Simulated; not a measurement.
# RuO2 (singlet): wave-function methods side by side, def2-SVP

Aim: climb from Hartree-Fock through coupled cluster and multireference methods for RuO2 (singlet) at one geometry and basis, and see what each rung misses.

Computed with an electronic-structure code, Gaussian basis. Level: def2-SVP, core rule «outside noble gas», up to 6 orbitals frozen.

To be run: UHF; CCSD(T) on RHF; CCSD(T) on UHF; CISD; CCSDT(Q) on RHF; CASSCF and NEVPT2, 8 electrons in 8 orbitals.

14 further runs of the same task are left out: 7 that didn't finish, 7 set aside as unsound or not needed.

### Step 1. The system

The geometry is a PBE0/def2-TZVP stationary point (not a proven minimum). No spin-orbit coupling is included. Elements past krypton take def2 core potentials.

3 atoms, charge 0, spin multiplicity 1.

Atoms are counted from 1 here; the program's logs count them from 0.

Bond lengths: Ru1–O2 1.670 Å, Ru1–O3 1.670 Å. Angles: O2–Ru1–O3 180.0°.

Coordinates:

```xyz
3

Ru    0.0000    0.0000    0.0000
O     0.0000    0.0000   -1.6697
O     0.0000    0.0000    1.6697
```

In the tables R marks a restricted determinant and U an unrestricted one; 'frontier' is the active space of 8 electrons in 8 orbitals; energies count from the table's Hartree-Fock row.

### Step 2. UHF

Input file in.yaml:

```yaml
crystal:
  periodic: [false, false, false]
  atoms:
    - {symbol: Ru, position_ang: [0.000000, 0.000000, 0.000000]}
    - {symbol: O, position_ang: [0.000000, 0.000000, -1.669700]}
    - {symbol: O, position_ang: [0.000000, 0.000000, 1.669700]}
basis:
  gaussian: {orbitals: def2-SVP}
magnetization: {spin_polarized: true, initial_magnetization: 0}
hamiltonian: {xc: hf}
output: {orbitals: {seedname: orbitals}}
```

Launch:

```console
dft run in.yaml --threads 1 --pin off --events-out ev --progress --plain --max-ram 2393MiB
```

Output (excerpt; [...] marks lines left out):

```text
Functional definition: HF
  name "HF"
  cite "Fock, Z. Phys. 61, 126 (1930) doi:10.1007/BF01340294"
  parent pbe
[...]
592 factors; integrals over basis functions are off by at most 1.5e-3 eV
[...]
mean field -6627.41611709 eV, -243.5530500790 hartree, gradient 7.7e-6 eV, S^2 1.724382; 26 other end points of the search recorded, 0 dependent functions left out
reference -6627.41611709 eV, -243.5530500790 hartree; 16, 16 occupied and 43, 43 virtual orbitals, 592 factors
Total energy: -6627.41611709 eV, -243.5530500790 hartree
```

Run time: 1.8 min. Hardware: 1 thread of Intel Xeon at 2.50GHz, shared host.

From the report: ⟨S²⟩ of the determinant 1.724 (pure singlet: 0.00). The determinant is far from a pure spin state, so its energy mixes those of several spin states (harmless only where they are near-degenerate, as at dissociation).

The unrestricted solution breaks the spin symmetry, so the restricted determinant is unstable here.

### Step 3. CCSD(T) on RHF

Edit in.yaml of step 2 so:

```diff
@@ -8,4 +8,4 @@
   gaussian: {orbitals: def2-SVP}
-magnetization: {spin_polarized: true, initial_magnetization: 0}
-hamiltonian: {xc: hf}
-output: {orbitals: {seedname: orbitals}}
+magnetization: {spin_polarized: false}
+correlation: {method: ccsd_t, electrons: outside_noble_gas}
+output: {forces: true}
```

Same command.

Output (excerpt; [...] marks lines left out):

```text
Functional definition: HF
  name "HF"
  cite "Fock, Z. Phys. 61, 126 (1930) doi:10.1007/BF01340294"
  parent pbe
[...]
592 factors; integrals over basis functions are off by at most 1.5e-3 eV
[...]
mean field -6626.99502921 eV, -243.5375753848 hartree, gradient 2.8e-6 eV, S^2 0.000000; 6 other end points of the search recorded, 0 dependent functions left out; unrestricted orbitals would lower it
determinant -6626.99502921 eV, -243.5375753848 hartree, with singles and doubles -6644.17033878 eV, -244.1687563699 hartree
determinant -6621.01403458 eV, -243.3177778864 hartree, with singles and doubles -6636.83095510 eV, -243.8990389942 hartree
6 core orbitals not correlated: weight in the atoms' cores, before any rotation towards them, 0.990 or more for the frozen orbitals, at most 0.006 for the correlated occupied ones
reference -6626.99502921 eV, -243.5375753848 hartree; 10, 10 occupied and 43, 43 virtual orbitals, 592 factors
second order -19.19175410 eV of doubles, -0.00000000 eV of singles
cycle   1  -17.19174605 eV  change   -1.6e-2 eV  update   3.2e-3
[...]
cycle  10  -17.18611968 eV  change    1.7e-7 eV  update   2.0e-6
perturbative correction -1.49132696 eV, -0.0548052549 hartree
[...]
Total energy: -6645.67247585 eV, -244.2239588889 hartree
Atom 0 at     0.000000     0.000000     0.000000 Å, force     0.000000     0.000000     0.000000 eV/Å
Atom 1 at     0.000000     0.000000    -1.669700 Å, force    -0.000000     0.000000    -1.999643 eV/Å
Atom 2 at     0.000000     0.000000     1.669700 Å, force    -0.000000    -0.000000     1.999643 eV/Å
Dipole moment:    -0.000000     0.000000    -0.000000 e Å
```

It took 32 s on 1 thread of Intel Xeon at 2.50GHz, shared host.

From the report: correlation -18.6774 eV; T1 0.038; largest double amplitude 0.09.

### Step 4. CCSD(T) on UHF

Edit in.yaml of step 3 so:

```diff
@@ -8,3 +8,3 @@
   gaussian: {orbitals: def2-SVP}
-magnetization: {spin_polarized: false}
+magnetization: {spin_polarized: true, initial_magnetization: 0}
 correlation: {method: ccsd_t, electrons: outside_noble_gas}
```

Same command.

Output:

```text
Functional definition: HF
  name "HF"
  cite "Fock, Z. Phys. 61, 126 (1930) doi:10.1007/BF01340294"
  parent pbe
  exchange = exact_x
  correlation = 0
592 factors; integrals over basis functions are off by at most 1.5e-3 eV
mean field evaluation 1: about -6623.6185 eV, gradient 2.9e1 eV
mean field evaluation 2: about -6623.8248 eV, gradient 3.0e1 eV
mean field evaluation 4: about -6626.8920 eV, gradient 4.3e0 eV
mean field evaluation 8: about -6626.9941 eV, gradient 2.3e-1 eV
mean field evaluation 16: about -6627.0518 eV, gradient 1.1e0 eV
mean field evaluation 32: about -6627.3899 eV, gradient 2.5e-1 eV
mean field evaluation 64: about -6627.3837 eV, gradient 2.0e-1 eV
mean field evaluation 96: about -6624.6254 eV, gradient 1.9e0 eV
mean field evaluation 128: about -6626.7073 eV, gradient 2.2e0 eV
mean field evaluation 160: about -6626.4540 eV, gradient 1.6e0 eV
mean field evaluation 192: about -6612.1046 eV, gradient 1.4e1 eV
mean field evaluation 224: about -6623.3653 eV, gradient 5.1e0 eV
mean field evaluation 256: about -6626.9129 eV, gradient 2.3e-2 eV
mean field evaluation 288: about -6624.2230 eV, gradient 2.0e0 eV
mean field evaluation 320: about -6616.7397 eV, gradient 2.8e1 eV
mean field evaluation 352: about -6625.2895 eV, gradient 6.8e-1 eV
mean field evaluation 384: about -6621.5374 eV, gradient 2.1e1 eV
mean field evaluation 416: about -6625.8126 eV, gradient 5.0e-3 eV
mean field evaluation 448: about -6624.1605 eV, gradient 1.6e1 eV
mean field evaluation 480: about -6625.5955 eV, gradient 1.4e0 eV
mean field evaluation 512: about -6627.3165 eV, gradient 1.2e0 eV
mean field evaluation 544: about -6627.1270 eV, gradient 1.1e-3 eV
mean field evaluation 576: about -6627.3949 eV, gradient 4.2e-5 eV
mean field evaluation 608: about -6627.1779 eV, gradient 3.1e0 eV
mean field evaluation 640: about -6627.0176 eV, gradient 3.8e-2 eV
mean field evaluation 672: about -6625.8389 eV, gradient 1.1e0 eV
mean field evaluation 704: about -6627.3938 eV, gradient 1.8e-1 eV
mean field evaluation 736: about -6627.3896 eV, gradient 1.3e-1 eV
mean field evaluation 768: about -6627.3700 eV, gradient 6.1e-1 eV
mean field evaluation 800: about -6627.4138 eV, gradient 1.7e-1 eV
mean field evaluation 832: about -6627.3777 eV, gradient 1.0e-1 eV
mean field evaluation 864: about -6627.3694 eV, gradient 6.5e-1 eV
mean field evaluation 896: about -6626.9102 eV, gradient 7.7e-2 eV
mean field evaluation 928: about -6626.9098 eV, gradient 8.9e-2 eV
mean field evaluation 960: about -6625.3760 eV, gradient 9.9e0 eV
mean field evaluation 992: about -6624.7269 eV, gradient 4.3e-2 eV
mean field evaluation 1024: about -6626.6748 eV, gradient 1.2e0 eV
mean field evaluation 1056: about -6621.0771 eV, gradient 1.4e1 eV
mean field evaluation 1088: about -6626.2080 eV, gradient 5.9e-3 eV
mean field evaluation 1120: about -6626.8171 eV, gradient 2.5e-3 eV
mean field evaluation 1152: about -6626.1951 eV, gradient 7.4e-1 eV
mean field evaluation 1184: about -6627.1236 eV, gradient 1.7e0 eV
mean field evaluation 1216: about -6625.2146 eV, gradient 3.2e-2 eV
mean field evaluation 1248: about -6626.8168 eV, gradient 1.0e-1 eV
mean field evaluation 1280: about -6626.1895 eV, gradient 1.1e-1 eV
mean field evaluation 1312: about -6626.1614 eV, gradient 3.8e-1 eV
mean field evaluation 1344: about -6626.1901 eV, gradient 9.8e-3 eV
mean field evaluation 1376: about -6625.3661 eV, gradient 1.9e-3 eV
mean field evaluation 1408: about -6625.1872 eV, gradient 5.0e-1 eV
mean field evaluation 1440: about -6625.7570 eV, gradient 7.8e-1 eV
mean field evaluation 1472: about -6625.6296 eV, gradient 9.1e-1 eV
mean field evaluation 1504: about -6625.2117 eV, gradient 5.9e-4 eV
mean field evaluation 1536: about -6622.7547 eV, gradient 4.6e0 eV
mean field evaluation 1568: about -6626.0669 eV, gradient 6.5e-2 eV
mean field evaluation 1600: about -6624.7101 eV, gradient 2.1e0 eV
mean field evaluation 1632: about -6624.0826 eV, gradient 3.5e0 eV
mean field evaluation 1664: about -6624.1573 eV, gradient 1.7e0 eV
mean field evaluation 1696: about -6624.4527 eV, gradient 1.2e0 eV
mean field evaluation 1728: about -6626.7266 eV, gradient 2.0e-1 eV
mean field evaluation 1760: about -6626.7310 eV, gradient 5.5e-3 eV
mean field evaluation 1792: about -6625.8126 eV, gradient 9.6e-4 eV
mean field evaluation 1824: about -6624.4996 eV, gradient 6.1e0 eV
mean field evaluation 1856: about -6626.2677 eV, gradient 2.4e-3 eV
mean field evaluation 1888: about -6626.4427 eV, gradient 6.7e-2 eV
mean field evaluation 1920: about -6626.4180 eV, gradient 6.2e-1 eV
mean field evaluation 1952: about -6626.3665 eV, gradient 3.5e-4 eV
mean field evaluation 1984: about -6625.6690 eV, gradient 4.1e-1 eV
mean field evaluation 2016: about -6625.5193 eV, gradient 7.6e-4 eV
mean field evaluation 2048: about -6626.6399 eV, gradient 4.7e-1 eV
mean field evaluation 2080: about -6626.6361 eV, gradient 3.9e-1 eV
mean field evaluation 2112: about -6624.7828 eV, gradient 1.0e0 eV
mean field evaluation 2144: about -6624.8051 eV, gradient 9.9e-4 eV
mean field evaluation 2176: about -6624.8039 eV, gradient 1.7e-1 eV
mean field evaluation 2208: about -6624.3932 eV, gradient 1.6e1 eV
mean field evaluation 2240: about -6626.0997 eV, gradient 1.2e-2 eV
mean field evaluation 2272: about -6625.8126 eV, gradient 9.5e-3 eV
mean field evaluation 2304: about -6622.7645 eV, gradient 2.2e1 eV
mean field evaluation 2336: about -6626.7309 eV, gradient 2.0e-2 eV
mean field evaluation 2368: about -6626.1683 eV, gradient 6.2e-1 eV
mean field evaluation 2400: about -6626.3665 eV, gradient 3.7e-3 eV
mean field evaluation 2432: about -6626.6400 eV, gradient 5.3e-1 eV
mean field evaluation 2464: about -6625.5193 eV, gradient 6.1e-3 eV
mean field evaluation 2496: about -6624.8419 eV, gradient 4.8e-1 eV
mean field evaluation 2528: about -6624.3253 eV, gradient 3.7e-2 eV
mean field evaluation 2560: about -6625.3380 eV, gradient 8.4e-1 eV
mean field evaluation 2592: about -6625.2422 eV, gradient 1.5e0 eV
mean field evaluation 2624: about -6625.3353 eV, gradient 5.9e-1 eV
mean field evaluation 2656: about -6625.2523 eV, gradient 1.2e-2 eV
mean field evaluation 2688: about -6622.9844 eV, gradient 5.3e-1 eV
mean field evaluation 2720: about -6626.4429 eV, gradient 7.3e-4 eV
mean field evaluation 2752: about -6624.9932 eV, gradient 4.2e0 eV
mean field evaluation 2784: about -6625.6733 eV, gradient 2.7e0 eV
mean field evaluation 2816: about -6626.4340 eV, gradient 3.0e-4 eV
mean field evaluation 2848: about -6626.7307 eV, gradient 3.3e-2 eV
mean field evaluation 2880: about -6625.7421 eV, gradient 6.8e-2 eV
mean field evaluation 2912: about -6627.0148 eV, gradient 8.0e-2 eV
mean field evaluation 2944: about -6626.4586 eV, gradient 1.3e-3 eV
mean field evaluation 2976: about -6626.3608 eV, gradient 7.3e-1 eV
mean field evaluation 3008: about -6625.7425 eV, gradient 5.7e-4 eV
mean field evaluation 3040: about -6626.4429 eV, gradient 3.1e-3 eV
mean field evaluation 3072: about -6625.4622 eV, gradient 1.3e0 eV
mean field evaluation 3104: about -6625.5394 eV, gradient 8.9e-2 eV
mean field evaluation 3136: about -6625.7651 eV, gradient 5.2e-3 eV
mean field evaluation 3168: about -6625.3589 eV, gradient 1.4e-1 eV
mean field evaluation 3200: about -6625.7651 eV, gradient 1.1e-2 eV
mean field evaluation 3232: about -6625.3441 eV, gradient 1.3e-2 eV
mean field evaluation 3264: about -6627.1801 eV, gradient 4.4e-3 eV
mean field evaluation 3296: about -6626.6464 eV, gradient 1.3e-1 eV
mean field evaluation 3328: about -6624.5053 eV, gradient 1.5e-1 eV
mean field evaluation 3360: about -6623.2712 eV, gradient 2.2e0 eV
mean field evaluation 3392: about -6624.4392 eV, gradient 1.2e1 eV
mean field evaluation 3424: about -6624.1554 eV, gradient 1.1e0 eV
mean field evaluation 3456: about -6624.1576 eV, gradient 9.7e-1 eV
mean field evaluation 3488: about -6624.2201 eV, gradient 2.4e-1 eV
mean field evaluation 3520: about -6626.7233 eV, gradient 4.8e-1 eV
mean field evaluation 3552: about -6626.2789 eV, gradient 3.6e0 eV
mean field evaluation 3584: about -6626.4429 eV, gradient 6.3e-4 eV
mean field evaluation 3616: about -6626.6058 eV, gradient 8.7e-3 eV
mean field evaluation 3648: about -6626.2732 eV, gradient 1.9e-1 eV
mean field evaluation 3680: about -6626.3652 eV, gradient 2.0e-1 eV
mean field evaluation 3712: about -6626.0997 eV, gradient 7.1e-3 eV
mean field evaluation 3744: about -6625.3412 eV, gradient 4.9e-1 eV
mean field evaluation 3776: about -6625.3283 eV, gradient 2.4e-1 eV
mean field evaluation 3808: about -6625.3435 eV, gradient 1.2e-1 eV
mean field evaluation 3840: about -6625.5520 eV, gradient 5.5e-3 eV
mean field evaluation 3872: about -6625.7523 eV, gradient 4.9e-1 eV
mean field evaluation 3904: about -6625.2322 eV, gradient 2.8e-2 eV
mean field evaluation 3936: about -6625.7635 eV, gradient 1.4e-1 eV
mean field evaluation 3968: about -6624.6412 eV, gradient 2.3e-2 eV
mean field evaluation 4000: about -6624.4203 eV, gradient 2.9e-1 eV
mean field evaluation 4032: about -6624.5013 eV, gradient 1.2e-1 eV
mean field evaluation 4064: about -6624.3280 eV, gradient 1.5e-1 eV
mean field evaluation 4096: about -6624.2905 eV, gradient 4.9e-4 eV
mean field evaluation 4128: about -6624.3988 eV, gradient 8.6e-2 eV
mean field evaluation 4160: about -6623.0208 eV, gradient 1.7e1 eV
mean field evaluation 4192: about -6626.4603 eV, gradient 1.7e-1 eV
mean field evaluation 4224: about -6626.7310 eV, gradient 8.6e-4 eV
mean field evaluation 4256: about -6624.6412 eV, gradient 6.3e-4 eV
mean field evaluation 4288: about -6626.7310 eV, gradient 1.2e-3 eV
mean field evaluation 4320: about -6626.2676 eV, gradient 4.4e-2 eV
mean field evaluation 4352: about -6625.7253 eV, gradient 4.0e-1 eV
mean field evaluation 4384: about -6626.4429 eV, gradient 3.0e-3 eV
mean field evaluation 4416: about -6627.0007 eV, gradient 1.4e-1 eV
mean field evaluation 4448: about -6626.5725 eV, gradient 1.1e-1 eV
mean field evaluation 4480: about -6626.5771 eV, gradient 9.4e-2 eV
mean field evaluation 4512: about -6623.7998 eV, gradient 1.6e1 eV
mean field evaluation 4544: about -6622.2180 eV, gradient 2.2e1 eV
mean field evaluation 4576: about -6622.5672 eV, gradient 1.7e1 eV
mean field evaluation 4608: about -6622.8990 eV, gradient 1.9e1 eV
mean field evaluation 4640: about -6623.8863 eV, gradient 1.4e1 eV
mean field evaluation 4672: about -6622.4851 eV, gradient 1.8e1 eV
mean field evaluation 4704: about -6620.7082 eV, gradient 1.9e1 eV
mean field evaluation 4736: about -6623.3584 eV, gradient 1.6e1 eV
mean field evaluation 4768: about -6609.3398 eV, gradient 3.7e1 eV
mean field evaluation 4800: about -6626.8309 eV, gradient 3.8e0 eV
Error: SIGTERM received: run cancelled behind 4808 evaluations of the mean field
```

Run time: 8.1 min. Hardware: 1 thread of Intel Xeon at 2.50GHz, shared host.

The run was cut at its time limit; it gives no energy for the table.

### Step 5. CISD

Edit in.yaml of step 4 so:

```diff
@@ -8,4 +8,2 @@
   gaussian: {orbitals: def2-SVP}
-magnetization: {spin_polarized: true, initial_magnetization: 0}
-correlation: {method: ccsd_t, electrons: outside_noble_gas}
-output: {forces: true}
+correlation: {active_space: {ras: {orbitals: [10, 0, 43], electrons: 20, max_holes: 2, max_particles: 2}, fixed_orbitals: true}}
```

Same command.

Output:

```text
Functional definition: HF
  name "HF"
  cite "Fock, Z. Phys. 61, 126 (1930) doi:10.1007/BF01340294"
  parent pbe
  exchange = exact_x
  correlation = 0
592 factors; integrals over basis functions are off by at most 1.5e-3 eV
mean field evaluation 1: about -6623.9255 eV, gradient 4.1e1 eV
mean field evaluation 2: about -6623.9543 eV, gradient 4.1e1 eV
mean field evaluation 4: about -6626.9118 eV, gradient 5.9e0 eV
mean field evaluation 8: about -6626.9949 eV, gradient 1.1e-1 eV
mean field evaluation 16: about -6621.0157 eV, gradient 8.7e-1 eV
mean field evaluation 32: about -6617.0013 eV, gradient 4.4e1 eV
mean field evaluation 64: about -6610.4489 eV, gradient 1.9e1 eV
mean field -6626.99502921 eV, -243.5375753848 hartree, gradient 2.8e-6 eV, S^2 0.000000; 6 other end points of the search recorded, 0 dependent functions left out
reference -6626.99502921 eV, -243.5375753848 hartree; 16, 16 occupied and 43, 43 virtual orbitals, 592 factors
state -6641.78866727 eV, -244.0812315559 hartree
Total energy: -6641.78866727 eV, -244.0812315559 hartree
```

It took 35 s on 1 thread of Intel Xeon at 2.50GHz, shared host.

From the report: 34,549 determinants.

### Step 6. CCSDT(Q) on RHF

Edit in.yaml of step 5 so:

```diff
@@ -8,2 +8,3 @@
   gaussian: {orbitals: def2-SVP}
-correlation: {active_space: {ras: {orbitals: [10, 0, 43], electrons: 20, max_holes: 2, max_particles: 2}, fixed_orbitals: true}}
+magnetization: {spin_polarized: false}
+correlation: {method: ccsdt_q, electrons: outside_noble_gas}
```

Same command.

Output (excerpt; [...] marks lines left out):

```text
Functional definition: HF
  name "HF"
  cite "Fock, Z. Phys. 61, 126 (1930) doi:10.1007/BF01340294"
  parent pbe
[...]
1039 factors; integrals over basis functions are off by at most 1.8e-7 eV
[...]
mean field -6626.99531492 eV, -243.5375858844 hartree, gradient 2.8e-6 eV, S^2 0.000000; 6 other end points of the search recorded, 0 dependent functions left out; unrestricted orbitals would lower it
determinant -6626.99531492 eV, -243.5375858844 hartree, with singles and doubles -6644.17061959 eV, -244.1687666893 hartree
determinant -6621.01424992 eV, -243.3177858001 hartree, with singles and doubles -6636.83120049 eV, -243.8990480121 hartree
6 core orbitals not correlated: weight in the atoms' cores, before any rotation towards them, 0.990 or more for the frozen orbitals, at most 0.006 for the correlated occupied ones
reference -6626.99531492 eV, -243.5375858844 hartree; 10, 10 occupied and 43, 43 virtual orbitals, 1039 factors
second order -19.19177601 eV of doubles, -0.00000000 eV of singles
cycle   1  -14.65506947 eV  change     4.5e0 eV  update   4.1e-1
[...]
cycle  22  -18.54969051 eV  change   -6.3e-7 eV  update   1.5e-6
perturbative correction -0.25111403 eV, -0.0092282705 hartree
Total energy: -6645.79611946 eV, -244.2285027076 hartree
```

Run time: 4.5 min. Hardware: 1 thread of Intel Xeon at 2.50GHz, shared host; peak memory 0.78 GiB.

From the report: correlation -18.8008 eV; T1 0.039; largest double amplitude 0.12.

### Step 7. CASSCF and NEVPT2, 8 electrons in 8 orbitals

Edit in.yaml of step 6 so:

```diff
@@ -8,3 +8,2 @@
   gaussian: {orbitals: def2-SVP}
-magnetization: {spin_polarized: false}
-correlation: {method: ccsdt_q, electrons: outside_noble_gas}
+correlation: {method: sc_nevpt2, electrons: outside_noble_gas, active_space: {window: {electrons: 8, orbitals: 8}}}
```

Same command.

Output (excerpt; [...] marks lines left out):

```text
Functional definition: HF
  name "HF"
  cite "Fock, Z. Phys. 61, 126 (1930) doi:10.1007/BF01340294"
  parent pbe
[...]
592 factors; integrals over basis functions are off by at most 1.5e-3 eV
[...]
mean field -6626.99502921 eV, -243.5375753848 hartree, gradient 2.8e-6 eV, S^2 0.000000; 6 other end points of the search recorded, 0 dependent functions left out; unrestricted orbitals would lower it
reference -6626.99502921 eV, -243.5375753848 hartree; 16, 16 occupied and 43, 43 virtual orbitals, 592 factors
state -6632.05530577 eV, -243.7235371183 hartree
state -6632.05530577 eV, -243.7235371183 hartree; corrected -6644.57177905 eV, -244.1835090276 hartree
state -6632.01729407 eV, -243.7221402142 hartree
state -6632.01729407 eV, -243.7221402142 hartree; corrected -6644.13271704 eV, -244.1673737963 hartree
state -6632.05530577 eV, -243.7235371183 hartree; corrected -6644.57177905 eV, -244.1835090276 hartree
Total energy: -6644.57177905 eV, -244.1835090276 hartree
```

Run time: 75 s. Hardware: 1 thread of Intel Xeon at 2.50GHz, shared host.

From the report: 1,252 determinants; active occupations 1.94, 1.94, 1.90, 1.90, 0.14, 0.14, 0.02, 0.02.

### Step 8. The ladder

No level here is safe as a reference; RCCSDT(Q) serves as a yardstick only. Rows without a time come out of other runs: HF, MP2 and CCSD of CCSD(T), CCSDT of CCSDT(Q), CASSCF and MRCISD of the multireference runs. The times of RCCSD(T) include forces.

Differences are taken before rounding.

| method | energy from the lowest RHF (meV) | from RCCSDT(Q) (meV) | time |
| --- | --- | --- | --- |
| RHF | 0.0 | +18801.1 |  |
| RMP2 | -19191.8 | -390.7 |  |
| RCCSD | -17186.1 | +1615.0 |  |
| RCCSD(T) | -18677.4 | +123.6 | 32 s |
| RCCSDT | -18550.0 | +251.1 |  |
| RCCSDT(Q) | -18801.1 | 0 | 4.5 min |
| CASSCF frontier | -5060.3 | +13740.8 |  |
| NEVPT2 frontier | -17576.7 | +1224.3 | 75 s |

Not comparable, so not listed: CISD (they don't share determinant, frozen orbitals or solution with the rows shown, or repeat one).

### Step 9. What came out

| quantity | value |
| --- | --- |
| RCCSDT(Q) below the RHF energy | -18.8011 eV |
| RMP2 from RCCSDT(Q) | -390.7 meV |
| RCCSD from RCCSDT(Q) | +1615.0 meV |
| RCCSD(T) from RCCSDT(Q) | +123.6 meV |
| NEVPT2 frontier from RCCSDT(Q) | +1224.3 meV |
| T1 diagnostic | 0.038 |

In words: RCCSD(T) lands +123.6 meV from the yardstick (0.7 % of the correlation energy). Warnings: restricted reference is unstable; spin contamination; large T1 diagnostic.
